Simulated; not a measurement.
Molecular dynamics of Na$_{15}$Cd$_{4}$P$_{8}$, charge -1

Input:

```yaml
accuracy: low
crystal:
  lattice:
    - [-4.987488, -2.879528, 8.505241]
    - [4.987488, -2.879528, 8.505241]
    - [0.0, 5.759055, 8.505241]
  atoms:
    - { symbol: Na, position: [0.84969448, 0.76633881, 0.81418301] }
    - { symbol: Na, position: [0.5930626, 0.61456471, 0.59915735] }
    - { symbol: Na, position: [0.16120491, 0.30591908, 0.2119917] }
    - { symbol: Na, position: [0.3906152, 0.4155881, 0.417557] }
    - { symbol: Cd, position: [0.0280026, 0.00041031, 0.01203417] }
    - { symbol: P, position: [0.10111651, 0.10989706, 0.11124628] }
    - { symbol: P, position: [0.91226141, 0.9073806, 0.92244974] }
    - { symbol: Na, position: [0.27061845, 0.297836, 0.82227133] }
    - { symbol: Na, position: [0.08203342, 0.09591579, 0.60295769] }
    - { symbol: Na, position: [0.7420726, 0.71617742, 0.19711131] }
    - { symbol: Na, position: [0.89339259, 0.92252772, 0.45577342] }
    - { symbol: Cd, position: [0.51876166, 0.53066381, -0.04409915] }
    - { symbol: P, position: [0.58867428, 0.60082571, 0.10315744] }
    - { symbol: P, position: [0.41049053, 0.42476214, 0.8880609] }
    - { symbol: Na, position: [0.29473547, 0.82591451, 0.29523941] }
    - { symbol: Na, position: [0.6981118, 0.22657051, 0.72517679] }
    - { symbol: Na, position: [0.87114809, 0.3994728, 0.94766723] }
    - { symbol: Cd, position: [0.516688, 0.00164396, 0.51903319] }
    - { symbol: P, position: [0.57282123, 0.12518285, 0.61967143] }
    - { symbol: P, position: [0.40124997, 0.91119454, 0.42919565] }
    - { symbol: Na, position: [0.73578961, 0.35568849, 0.34004678] }
    - { symbol: Na, position: [0.53914411, 0.10733768, 0.13427839] }
    - { symbol: Na, position: [0.18988139, 0.72782183, 0.72547895] }
    - { symbol: Na, position: [0.47242314, 0.92116189, 0.90661988] }
    - { symbol: Cd, position: [-0.01155465, 0.51460955, 0.50311608] }
    - { symbol: P, position: [0.07404689, 0.59499817, 0.61924312] }
    - { symbol: P, position: [0.89386658, 0.42221162, 0.41204042] }
total_charge: -1
basis:
  ecutwfc: 420.0
kpoints:
  mp_grid: { grid: [1, 1, 1] }
hamiltonian:
  xc: pbe
scf:
  occupations: { method: fermi_dirac, width: 0.05 }
  lower_state_search: "off"
md:
  timestep: 3.0
  n_steps: 400
  ensemble: nvt_langevin
  temperature: 800.0
  initial_velocities: maxwell_boltzmann
  seed: 972544
  friction: 0.02
```

Command:

```bash
$ dft run input.yaml --threads 2 --pin off --max-ram 5120MiB --backend cpu --events-out ev --progress --plain --runs-dir out
```

It goes on from the last frame of an earlier run, with new velocities.

Output, in part (step lines):

```
md step     0: t =     0.00 fs  T =   770.4 K  F+E_penalty+E_count = -61360.91431930 eV  E_kin = 2.688608 eV  (11 SCF iters)
md step     1: t =     3.00 fs  T =   741.3 K  F+E_penalty+E_count = -61360.84847678 eV  E_kin = 2.587228 eV  (8 SCF iters)
md step     2: t =     6.00 fs  T =   714.6 K  F+E_penalty+E_count = -61360.77378469 eV  E_kin = 2.494053 eV  (8 SCF iters)
md step     3: t =     9.00 fs  T =   711.6 K  F+E_penalty+E_count = -61360.66290270 eV  E_kin = 2.483423 eV  (8 SCF iters)
md step     4: t =    12.00 fs  T =   743.4 K  F+E_penalty+E_count = -61360.52549332 eV  E_kin = 2.594503 eV  (8 SCF iters)
md step     5: t =    15.00 fs  T =   601.0 K  F+E_penalty+E_count = -61360.37661093 eV  E_kin = 2.097526 eV  (7 SCF iters)
md step     6: t =    18.00 fs  T =   564.9 K  F+E_penalty+E_count = -61360.25760861 eV  E_kin = 1.971656 eV  (7 SCF iters)
md step     7: t =    21.00 fs  T =   557.7 K  F+E_penalty+E_count = -61360.17977262 eV  E_kin = 1.946494 eV  (7 SCF iters)
[... lines left out ...]
md step   400: t =  1200.00 fs  T =   895.9 K  F+E_penalty+E_count = -61359.92457636 eV  E_kin = 3.126647 eV  (8 SCF iters)
```

The steps, from the saved trajectory:

| time (fs) | T (K) | potential energy less start (eV) |
| --- | --- | --- |
| 0 | 770 | 0.000 |
| 39 | 633 | 0.714 |
| 78 | 727 | 1.357 |
| 117 | 888 | 1.076 |
| 156 | 684 | 0.958 |
| 195 | 782 | 1.097 |
| 234 | 681 | 1.210 |
| 273 | 799 | 1.496 |
| 312 | 950 | 1.041 |
| 351 | 871 | 1.051 |
| 390 | 761 | 1.396 |
| 429 | 716 | 0.792 |
| 468 | 645 | 0.841 |
| 507 | 549 | 0.904 |
| 546 | 859 | 0.745 |
| 585 | 760 | 0.748 |
| 624 | 589 | 1.425 |
| 663 | 825 | 0.871 |
| 702 | 593 | 1.457 |
| 741 | 725 | 0.690 |
| 780 | 587 | 1.393 |
| 819 | 933 | 1.017 |
| 858 | 862 | 1.693 |
| 897 | 811 | 1.890 |
| 936 | 761 | 2.223 |
| 975 | 861 | 2.386 |
| 1014 | 815 | 2.443 |
| 1053 | 989 | 1.253 |
| 1092 | 659 | 1.455 |
| 1131 | 860 | 0.991 |
| 1170 | 646 | 1.546 |

All steps were run. A run of 1.2 ps of so small a system gives no equilibrium averages. Limits of this set-up: coarse k mesh, no spin, though dangling bonds at a vacancy may carry it, a small cell, in which the defect meets its images, a typed lattice constant that wasn't relaxed here, low accuracy level, charged cell in a uniform background, uncorrected.

Mean squared displacements from the first frame to the last, about the centre of mass: Na 0.45 Å², Cd 0.14 Å², P 0.14 Å².

Last frame:

```xyz
27
Lattice="-4.9875 -2.8795 8.5052 4.9875 -2.8795 8.5052 0.0000 5.7591 8.5052" Properties=species:S:1:pos:R:3
Na -0.339 -0.120 20.584
Na 0.017 -0.731 14.943
Na -0.098 0.148 5.818
Na -0.011 0.199 10.576
Cd -0.499 -0.398 0.348
P -0.176 -0.007 2.861
P 0.058 -0.272 23.509
Na -0.289 2.617 12.336
Na -0.158 2.680 6.320
Na -1.268 -3.847 14.174
Na 0.031 -2.916 19.225
Cd 0.071 -3.101 8.829
P 0.045 -3.174 11.220
P -0.355 3.270 14.955
Na 2.440 -1.603 12.130
Na -2.482 1.702 14.636
Na -2.575 1.420 19.043
Cd -2.441 1.503 9.328
P -2.496 1.288 11.597
P 2.489 -1.805 15.418
Na -2.385 -1.436 12.334
Na -2.873 -1.357 7.768
Na 2.058 1.660 15.352
Na 2.352 1.249 19.795
Cd 2.152 1.389 8.841
P 2.368 1.493 11.329
P -2.678 -1.434 14.923
```

Run time: 21 min on 2 threads of AMD EPYC 7B13 (Zen 3) (shared host), peak memory 0.91 GiB.
